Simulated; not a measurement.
# BaTiO3: stress in a strained cell, part 2 of 2

BaTiO3 is deformed so: equal xy, yz and zx engineering shear strains of +3 %. What stress and forces result, by LAPW, PAW and all-electron datasets made for the crystal?

DFT LDA; a database cell (COD). «Crystal datasets» are all-electron PAW datasets made for this crystal. Earlier steps stand in the parts before.

### 5 Datasets made for this crystal

Input file input.yaml:

```yaml
crystal:
  lattice:
    - [2.8869224562, 1.7097359684, 2.3846349549]
    - [-2.7684138588, 1.6249059237, 2.2998049102]
    - [-0.014210675, -3.2303439697, 2.2687549588]
  atoms:
    - { symbol: Ba, position: [0.0, 0.0, 0.0] }
    - { symbol: Ti, position: [0.514, 0.514, 0.514] }
    - { symbol: O, position: [0.4916, 0.4916, 0.9815] }
    - { symbol: O, position: [0.4916, 0.9815, 0.4916] }
    - { symbol: O, position: [0.9815, 0.4916, 0.4916] }
kpoints:
  mp_grid: { grid: [9, 9, 9] }
scf:
  occupations: { method: fermi_dirac, width: 0.05 }
hamiltonian:
  xc: lda
  pseudopotentials: { kind: all_electron, datasets: crystal }
output:
  forces: true
  stress: true
  eigenvalues: true
  efg: { contact_densities: true }
```

On the command line:

```bash
dft run input.yaml --threads 2 --pin off --max-ram 8192MiB --backend cpu --events-out ev --progress --plain --runs-dir out
```

What it wrote:

```text
hamiltonian.pseudopotentials.datasets: crystal makes datasets for this crystal and solves the spheres of its atoms anew in each pass: cutoff 620.0 eV, the density's 2480.0 eV; for an error of 0.50 meV an atom under PBE, 2.5 meV for the cell; an energy difference from a run of another recipe may be off by several times the error for the cell, under r2SCAN by more, where some 0.1 meV an atom stays at smaller errors; O in spheres of 0.863 Å, 6 of its electrons in bands; Ti in spheres of 0.979 Å, 12 of its electrons in bands; Ba in spheres of 1.376 Å, 10 of its electrons in bands
Ba: output.efg is read without spin–orbit coupling, which moves field gradients at and beside such atoms by some per cent and up to a factor of two; PAW files take it under magnetization.noncollinear and magnetization.spin_orbit
Engine: dft
Pseudopotentials: kind: all_electron
Pseudopotential: Ba, paw, valence charge 10, recommended cutoff 620 eV (normal), Koelling and Harmon's equation, gaussian nucleus
Pseudopotential: Ti, paw, valence charge 12, recommended cutoff 620 eV (normal), Koelling and Harmon's equation, gaussian nucleus
Pseudopotential: O, paw, valence charge 6, recommended cutoff 620 eV (normal), Koelling and Harmon's equation, gaussian nucleus
Functional definition: SPW92
  exchange = slater_x
  correlation = pw_c
Crystal: 5 atoms, lattice volume = 64.153 Å³
Basis set: ecut = 620 eV, 2239 PW (Γ)
Bands: 25, of which v1, the nominal top of the filled ones, is band 20 counted from 1 (19 counted from 0)
Symmetry: 1 space group operations
Space group: P1 (ITA 1), of the structure as read, at distance tolerance 4.0e-5 Å
k-points: 365 of 729 (time reversal used)
Non-local potential: Ba, projectors of the file, l = 0: 2, l = 1: 2, l = 2: 2, l = 3: 2
Non-local potential: Ti, projectors of the file, l = 0: 2, l = 1: 2, l = 2: 2
Non-local potential: O, projectors of the file, l = 0: 1, l = 1: 2
PAW form: soft (Blöchl's): semilocal exchange-correlation on the pseudo side does not see the compensation charge
PAW one-centre angular grid: Ba, 194 points (default); XC on its mesh's 1851 points in the sphere
PAW one-centre angular grid: Ti, 590 points (default); XC on its mesh's 1839 points in the sphere
PAW one-centre angular grid: O, 110 points (default); XC on its mesh's 1895 points in the sphere
Initial density: superposition of atomic densities (neutral atoms: chi_scale 0, normalization atom)
Initial wavefunctions: pseudopotential atomic-orbital guess
Functional: x = slater, c = lda
iter 1 solved again at ethr=5.91e-2 eV; its pass at ethr=1.00e-1 eV (dr2=2.36e1 eV) is discarded
SCF iter   1: F=—  HF=-250509.802806 eV  |F-HF|=—  |Δ(HF+E_count)|=         —  Δρ=1.87e-1  dr2=2.36e1  ethr=5.91e-2  ⟨swp⟩=2.2  Hψ=46148  notcnv=0
preconditioner: auto → Resta (q_TF=auto, 2.522 Å⁻¹)  ε∞=3.6  [insulator: Δε(μ)=6.033 eV  Ē_g=17.882 eV  σ=0.050 eV  W_gap=1.00  n_scr=18 (ndim 8)  ℏωp=28.6 eV  f_vac=0.000  D(μ)=0.00/eV (n_scr^D=0)  ε∞_Penn≈3.6]
SCF iter   2: F=—  HF=-250504.937685 eV  |F-HF|=—  |Δ(HF+E_count)|=    4.87e0  Δρ=1.08e-1  dr2=5.21e0  ethr=5.90e-2  ⟨swp⟩=4.6  Hψ=25389  notcnv=0  defer=49
SCF iter   3: F=—  HF=-250504.226702 eV  |F-HF|=—  |Δ(HF+E_count)|=   7.11e-1  Δρ=3.05e-2  dr2=5.79e-1  ethr=1.30e-2  ⟨swp⟩=3.3  Hψ=21444  notcnv=0  defer=70
SCF iter   4: F=—  HF=-250504.158400 eV  |F-HF|=—  |Δ(HF+E_count)|=   6.83e-2  Δρ=2.66e-2  dr2=5.13e-1  ethr=1.45e-3  ⟨swp⟩=4.4  Hψ=24108  notcnv=0  defer=37
SCF iter   5: F=—  HF=-250504.091720 eV  |F-HF|=—  |Δ(HF+E_count)|=   6.67e-2  Δρ=1.23e-2  dr2=1.23e-1  ethr=1.28e-3  ⟨swp⟩=2.3  Hψ=22187  notcnv=0  defer=103
iter 6 solved again at ethr=4.09e-6 eV; its pass at ethr=3.07e-4 eV (dr2=1.64e-3 eV) is discarded
SCF iter   6: F=—  HF=-250504.071502 eV  |F-HF|=—  |Δ(HF+E_count)|=   2.02e-2  Δρ=1.83e-3  dr2=1.70e-3  ethr=4.09e-6  ⟨swp⟩=4.4  Hψ=48200  notcnv=0  defer=89
SCF iter   7: F=—  HF=-250504.071465 eV  |F-HF|=—  |Δ(HF+E_count)|=   3.74e-5  Δρ=1.66e-3  dr2=1.60e-3  ethr=4.09e-6  ⟨swp⟩=3.8  Hψ=21351  notcnv=0  defer=44
SCF iter   8: F=—  HF=-250504.071171 eV  |F-HF|=—  |Δ(HF+E_count)|=   2.94e-4  Δρ=4.50e-4  dr2=1.21e-4  ethr=4.00e-6  ⟨swp⟩=3.1  Hψ=18588  notcnv=0  defer=14
SCF iter   9: F=—  HF=-250504.071157 eV  |F-HF|=—  |Δ(HF+E_count)|=   1.35e-5  Δρ=1.35e-4  dr2=1.45e-5  ethr=3.03e-7  ⟨swp⟩=3.0  Hψ=17300  notcnv=0  defer=8
SCF iter  10: F=—  HF=-250504.071161 eV  |F-HF|=—  |Δ(HF+E_count)|=   3.12e-6  Δρ=2.66e-5  dr2=4.42e-7  ethr=3.63e-8  ⟨swp⟩=4.0  Hψ=19960  notcnv=0  defer=4
SCF iter  11: F=—  HF=-250504.071161 eV  |F-HF|=—  |Δ(HF+E_count)|=   1.16e-8  Δρ=2.09e-5  dr2=4.20e-7  ethr=1.10e-9  ⟨swp⟩=3.5  Hψ=22240  notcnv=0  defer=3
SCF iter  12: F=-250504.071160 eV  HF=-250504.071160 eV  |F-HF|=2.44e-8  |Δ(HF+E_count)|=   8.31e-8  Δρ=6.95e-6  dr2=2.70e-8  ethr=1.05e-9  ⟨swp⟩=2.5  Hψ=16734  notcnv=0  defer=3
SCF 1 converged in 12 iterations: F = -250504.071160 eV  dr2 = 2.70e-8
  Residual-converged pass: ⟨swp⟩=4.8  Hψ=31189  notcnv=0  max |occ|·‖R‖ = 6.6e-6 eV (tolerance 6.7e-6 eV)  dr2=2.86e-8  dr2_onsite=1.16e-8  max |Δocc| = 1.3e-14
SCF converged after 12 iterations
Free energy (F): -250504.071160 eV
Harris-Foulkes:  -250504.071161 eV  (|F-HF|=2.44e-8)
Internal energy: -250504.071160 eV  (E = F + TS)
E sigma→0 (E₀):  -250504.071160 eV
Past the cutoff: the bands carry plane waves up to 1.75 times it, of which those up to 1.5 times it add -0.000062 eV an atom, each by itself; the spheres take 0.000048 eV an atom off the energy for waves past 1.75 times it
By the cutoff:   a pressure is off by up to 0.005 GPa (1.2 times the spheres' own share and the shells' term, over an atom's volume, and 0.004 GPa: a bound that held against runs at twice the plane waves)
Past the cutoffs: a stress includes 0.0007 GPa for waves and charges beyond them, in addition to the slope of what the spheres take
In the spheres:  the bands' charges fall short by 6.3e-7 e at most (sound up to 1e-3)
Fermi energy:    13.009405 eV
--- Per-component energies (eV) ---
  The terms above E_closure are by the made datasets' own strengths, without shells solved beside the bands.
--- Forces (eV/Å), atoms counted from 1 ---
  atom   1  Ba     0.02617082     0.01141085     0.11760323
  atom   2  Ti     0.36420861     0.24677656     0.04929393
  atom   3  O      0.03765464    -0.24450403     0.01224005
  atom   4  O     -0.21891438     0.14148782     0.01819949
  atom   5  O     -0.20910709    -0.15521712    -0.19732739
  max |Σ_I F_I| component: 4.59e-5 eV/Å
--- Stress (GPa, compression-positive) ---
       -5.087569      -2.937968      -2.559775
       -2.937968      -5.661170      -2.837484
       -2.559775      -2.837484      -5.553211
  P = ⅓ Tr σ = -5.4340 GPa (-54.340 kbar)
--- PAW observables at the nuclei: V_zz in 10²¹ V/m², potentials from the cell's mean, atoms counted from 1 ---
  atom   1  Ba V_zz =    +1.564179   η = 0.3922   by run symmetry: allowed
            electrostatic potential = -9623.154497 V   contact ρ = 2057075.616259 e/Å³
  atom   2  Ti V_zz =    +3.623688   η = 0.3281   by run symmetry: allowed
            electrostatic potential = -2527.050647 V   contact ρ = 56472.511475 e/Å³
  atom   3  O  V_zz =    -1.263228   η = 0.9019   by run symmetry: allowed
            electrostatic potential = -625.492016 V   contact ρ = 2125.837698 e/Å³
  atom   4  O  V_zz =    +1.253898   η = 0.9779   by run symmetry: allowed
            electrostatic potential = -625.491589 V   contact ρ = 2125.844920 e/Å³
  atom   5  O  V_zz =    +2.888637   η = 0.0506   by run symmetry: allowed
            electrostatic potential = -625.598481 V   contact ρ = 2125.761128 e/Å³
--- Band table (eV; the first three rows and the last of 365) ---
  k-point 0: bands = ["-43.7596", "-20.3730", "-20.3638", "-20.3256", "-12.7476", "-4.7074", "-4.0551", "-3.8592", "1.9974", "2.1440", "2.1524", "9.5503", "9.6477", "9.6699", "10.4236", "10.5566", "10.7442", "11.3346", "11.4480", "11.5231", "14.1109", "14.1405"]
  k-point 1: bands = ["-43.7594", "-20.3766", "-20.3676", "-20.3253", "-12.7322", "-4.6978", "-4.0443", "-3.8702", "2.0193", "2.1698", "2.1959", "9.3984", "9.5375", "9.6352", "10.2905", "10.3681", "10.6668", "11.1114", "11.4239", "11.4667", "14.1432", "14.3239"]
  k-point 2: bands = ["-43.7590", "-20.3941", "-20.3687", "-20.3245", "-12.6929", "-4.7178", "-3.9794", "-3.8836", "2.0753", "2.2281", "2.3136", "8.8315", "9.3967", "9.5549", "10.0223", "10.0440", "10.4353", "10.7293", "11.2117", "11.3169", "14.1829", "14.8003"]
  k-point 364: bands = ["-43.7586", "-20.3804", "-20.3702", "-20.3604", "-12.6278", "-4.8825", "-4.0013", "-3.6566", "2.1503", "2.3478", "2.4702", "8.1702", "8.9412", "9.1451", "9.3315", "9.6420", "10.4439", "10.6931", "10.8085", "10.9253", "14.6734", "15.3794"]
```

It took 5.1 min on 2 threads of Intel Xeon Platinum 8375C at 2.90GHz (Ice Lake), shared host; peak memory 5.2 GiB.

Read from it: pressure -5.43 GPa; gap on the k mesh 2.28 eV (an odd mesh misses the zone boundary); largest force 0.443 eV/Å; Vzz Ba1 1.56 (η = 0.39), Ti2 3.62 (η = 0.33), O3 -1.26 (η = 0.90), O4 1.25 (η = 0.98) (10²¹ V/m²).

### 6 Stress and forces compared

Stress (GPa, compression positive):

| method | xx | yy | zz | yz | xz | xy |
| --- | --- | --- | --- | --- | --- | --- |
| LAPW | -5.09 | -5.66 | -5.55 | -2.84 | -2.56 | -2.94 |
| PAW | -5.22 | -5.81 | -5.67 | -2.83 | -2.54 | -2.92 |
| crystal datasets | -5.09 | -5.66 | -5.55 | -2.84 | -2.56 | -2.94 |

Forces (eV/Å):

| atom | LAPW x | LAPW y | LAPW z | PAW x | PAW y | PAW z | crystal datasets x | crystal datasets y | crystal datasets z |
| --- | --- | --- | --- | --- | --- | --- | --- | --- | --- |
| Ba1 | 0.026 | 0.011 | 0.118 | 0.026 | 0.011 | 0.118 | 0.026 | 0.011 | 0.118 |
| Ti2 | 0.364 | 0.247 | 0.050 | 0.358 | 0.244 | 0.075 | 0.364 | 0.247 | 0.049 |
| O3 | 0.038 | -0.244 | 0.012 | 0.038 | -0.228 | 0.003 | 0.038 | -0.245 | 0.012 |
| O4 | -0.219 | 0.141 | 0.018 | -0.205 | 0.133 | 0.008 | -0.219 | 0.141 | 0.018 |
| O5 | -0.209 | -0.155 | -0.197 | -0.217 | -0.160 | -0.203 | -0.209 | -0.155 | -0.197 |

```
          method  pressure (GPa)  gap on the k mesh (eV)  largest force (eV/Å)  Vzz Ba1 (10²¹ V/m²)  Vzz Ti2 (10²¹ V/m²)  Vzz O3 (10²¹ V/m²)  SCF cycles, all passes
            LAPW           -5.43                    2.28                 0.443                    –                    –                   –                      10
             PAW           -5.57                    2.28                 0.439                 1.54                 3.63               -1.31                       7
crystal datasets           -5.43                    2.28                 0.443                 1.56                 3.62               -1.26                      12
```

### 7 Summary of results

The summary covers parts 1 to 2.

```
                                 quantity                                              value
                                 pressure  LAPW -5.43, PAW -5.57, crystal datasets -5.43 GPa
largest shear or deviatoric stress (LAPW)                                           2.94 GPa
```

In words: The largest part of the stress beyond the pressure is 2.94 GPa in size, in the xy component; the atoms are carried along and not relaxed. No run of the undeformed cell stands beside it, so the pressure holds what the given cell had before the change. PAW: stress within 0.15 GPa of LAPW, forces within 25 meV/Å. Crystal datasets: stress within 0.01 GPa of LAPW, forces within 1 meV/Å. Spin-orbit coupling is left out, though the cell holds Ba; in elements this heavy it can shift bands and gaps by tenths of an eV.

The gaps are Kohn-Sham values of a semilocal functional, not quasiparticle or optical gaps. Such gaps usually fall short of the measured ones.
